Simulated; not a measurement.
Molecular dynamics of K$_{4}$H$_{3}$F$_{8}$

The input (input.yaml):

```yaml
accuracy: low
crystal:
  lattice:
    - [5.7834, 0.0, 0.0]
    - [0.0, 5.7834, 0.0]
    - [0.0, 0.0, 6.9462]
  atoms:
    - { symbol: K, position: [0.0, 0.0, 0.25] }
    - { symbol: K, position: [0.0, 0.0, 0.75] }
    - { symbol: H, position: [0.5, 0.0, 0.0] }
    - { symbol: F, position: [0.1408, 0.6408, 0.0] }
    - { symbol: F, position: [0.3592, 0.1408, 0.0] }
    - { symbol: F, position: [0.3592, 0.8592, 0.5] }
    - { symbol: F, position: [0.1408, 0.3592, 0.5] }
    - { symbol: K, position: [0.5, 0.5, 0.75] }
    - { symbol: K, position: [0.5, 0.5, 0.25] }
    - { symbol: H, position: [0.5, 0.0, 0.5] }
    - { symbol: H, position: [0.0, 0.5, 0.5] }
    - { symbol: F, position: [0.6408, 0.1408, 0.5] }
    - { symbol: F, position: [0.8592, 0.6408, 0.5] }
    - { symbol: F, position: [0.8592, 0.3592, 0.0] }
    - { symbol: F, position: [0.6408, 0.8592, 0.0] }
basis:
  ecutwfc: 420.0
kpoints:
  mp_grid: { grid: [2, 2, 2] }
hamiltonian:
  xc: pbe
scf:
  occupations: { method: fermi_dirac, width: 0.05 }
  lower_state_search: "off"
md:
  timestep: 0.5
  n_steps: 190
  ensemble: npt_langevin
  temperature: 1200.0
  initial_velocities: maxwell_boltzmann
  seed: 529911
  friction: 0.02
  pressure: 5.0
  fix_cell: [angles]
```

Run as:

```bash
$ dft run input.yaml --threads 1 --pin off --max-ram 3072MiB --backend cpu --events-out ev --progress --plain --runs-dir out
```

It starts from an unrelaxed structure (largest force component 0.17 eV/Å).

Output, in part (step lines):

```
md step     0: t =     0.00 fs  T =  1120.0 K  F+E_penalty+E_count = -12675.78518605 eV  E_kin = 2.171568 eV  conserved = -12666.92641315 eV  P_inst = 0.2003 GPa  V = 232.3345 Å³  selection 1  (12 SCF iters)
md step     1: t =     0.50 fs  T =  1124.2 K  F+E_penalty+E_count = -12675.77682726 eV  E_kin = 2.179742 eV  conserved = -12666.92649897 eV  P_inst = 0.2461 GPa  V = 232.3535 Å³  selection 1  (11 SCF iters)
md step     2: t =     1.00 fs  T =  1045.8 K  F+E_penalty+E_count = -12675.75165639 eV  E_kin = 2.027740 eV  conserved = -12666.92635466 eV  P_inst = 0.2314 GPa  V = 232.3702 Å³  selection 1  (11 SCF iters)
md step     3: t =     1.50 fs  T =  1072.4 K  F+E_penalty+E_count = -12675.71143786 eV  E_kin = 2.079238 eV  conserved = -12666.92627753 eV  P_inst = 0.3270 GPa  V = 232.3539 Å³  selection 1  (11 SCF iters)
md step     4: t =     2.00 fs  T =  1019.1 K  F+E_penalty+E_count = -12675.65945995 eV  E_kin = 1.975901 eV  conserved = -12666.92587683 eV  P_inst = 0.3573 GPa  V = 232.3301 Å³  selection 1  (12 SCF iters)
md step     5: t =     2.50 fs  T =   981.9 K  F+E_penalty+E_count = -12675.60202984 eV  E_kin = 1.903776 eV  conserved = -12666.92547611 eV  P_inst = 0.3925 GPa  V = 232.3305 Å³  selection 1  (9 SCF iters)
md step     6: t =     3.00 fs  T =   957.7 K  F+E_penalty+E_count = -12675.54326652 eV  E_kin = 1.856979 eV  conserved = -12666.92524154 eV  P_inst = 0.4159 GPa  V = 232.3645 Å³  selection 1  (9 SCF iters)
md step     7: t =     3.50 fs  T =   942.7 K  F+E_penalty+E_count = -12675.48559233 eV  E_kin = 1.827812 eV  conserved = -12666.92503108 eV  P_inst = 0.4180 GPa  V = 232.4125 Å³  selection 1  (8 SCF iters)
[... lines left out ...]
```

The steps, from the saved trajectory:

| time (fs) | T (K) | potential energy less start (eV) | conserved less start (meV/atom) | P (GPa) | volume (Å³) |
| --- | --- | --- | --- | --- | --- |
| 0.0 | 1120 | 0.000 | 0.00 | 0.2 | 232.3 |
| 3.0 | 958 | 0.242 | 0.08 | 0.4 | 232.4 |
| 6.0 | 788 | 0.480 | 0.13 | 0.2 | 232.5 |
| 9.0 | 830 | 0.401 | 0.10 | 0.3 | 232.5 |
| 12.0 | 1025 | 0.171 | 0.00 | 0.9 | 232.3 |
| 15.0 | 892 | 0.327 | 0.04 | 0.9 | 232.3 |
| 18.0 | 588 | 0.671 | 0.11 | 0.2 | 232.1 |
| 21.0 | 776 | 0.611 | 0.07 | 0.6 | 231.6 |
| 24.0 | 969 | 0.458 | 0.07 | 1.7 | 230.4 |
| 27.0 | 1006 | 0.405 | 0.05 | 1.3 | 228.9 |
| 30.0 | 921 | 0.693 | 0.09 | 1.0 | 227.1 |
| 33.0 | 850 | 0.942 | 0.09 | 1.7 | 224.8 |
| 36.0 | 899 | 0.997 | 0.09 | 2.9 | 222.6 |
| 39.0 | 1061 | 1.014 | 0.01 | 3.6 | 220.7 |
| 42.0 | 867 | 1.315 | 0.00 | 3.5 | 218.4 |
| 45.0 | 758 | 1.963 | 0.17 | 4.5 | 216.3 |
| 48.0 | 846 | 2.017 | 0.09 | 4.4 | 214.3 |
| 51.0 | 1013 | 1.868 | -0.04 | 5.4 | 212.2 |
| 54.0 | 905 | 2.071 | 0.06 | 6.6 | 210.3 |
| 57.0 | 977 | 2.063 | 0.09 | 5.5 | 208.6 |
| 60.0 | 912 | 2.295 | 0.14 | 5.3 | 206.9 |
| 63.0 | 1094 | 2.325 | 0.14 | 5.7 | 205.7 |
| 66.0 | 1188 | 2.126 | 0.13 | 6.3 | 205.2 |
| 69.0 | 1295 | 1.887 | -0.02 | 6.2 | 204.9 |
| 72.0 | 1222 | 2.255 | 0.09 | 6.7 | 204.6 |
| 75.0 | 985 | 2.514 | 0.13 | 7.7 | 204.6 |
| 78.0 | 807 | 2.547 | 0.19 | 9.1 | 205.2 |
| 81.0 | 1044 | 2.159 | 0.09 | 8.4 | 205.8 |
| 84.0 | 938 | 2.051 | 0.19 | 7.1 | 206.3 |
| 87.0 | 1054 | 1.893 | 0.17 | 6.7 | 206.9 |
| 90.0 | 1064 | 1.828 | 0.08 | 6.9 | 207.5 |
| 93.0 | 1386 | 1.737 | 0.04 | 6.9 | 208.0 |

All steps were run. The conserved energy stayed within 0.25 meV per atom of its start (net change 0.13 meV per atom), so the integration is sound. The mean temperature of the second half is 12 % below the set value. A run of 0.095 ps of so small a system gives no equilibrium averages. Limits of this set-up: coarse k mesh, odd electron count without spin, low accuracy level. The cell's volume went from 232 to 208 Å³.

Mean squared displacements from the first frame to the last, about the centre of mass, the cell's change included: K 0.09 Å², H 0.14 Å², F 0.17 Å².

Last frame:

```xyz
15
Lattice="5.6695 0.0000 0.0000 0.0000 5.3921 0.0000 0.0000 0.0000 6.8171" Properties=species:S:1:pos:R:3
K 0.154 0.186 1.980
K 0.091 0.095 5.257
H 2.884 -0.115 0.250
F 0.903 3.449 -0.603
F 2.158 0.645 0.124
F 1.967 4.767 3.381
F 1.124 1.857 3.626
K 2.909 2.942 4.976
K 3.357 2.965 1.639
H 2.704 0.179 3.188
H 0.315 2.612 3.481
F 3.663 0.923 3.095
F 5.059 3.443 3.621
F 4.628 1.848 -0.502
F 4.031 4.841 0.034
```

Time of the run: 12 min on 1 thread of Intel(R) Xeon(R) Platinum 8488C (Sapphire Rapids), with other jobs on the host, peak memory 0.62 GiB.
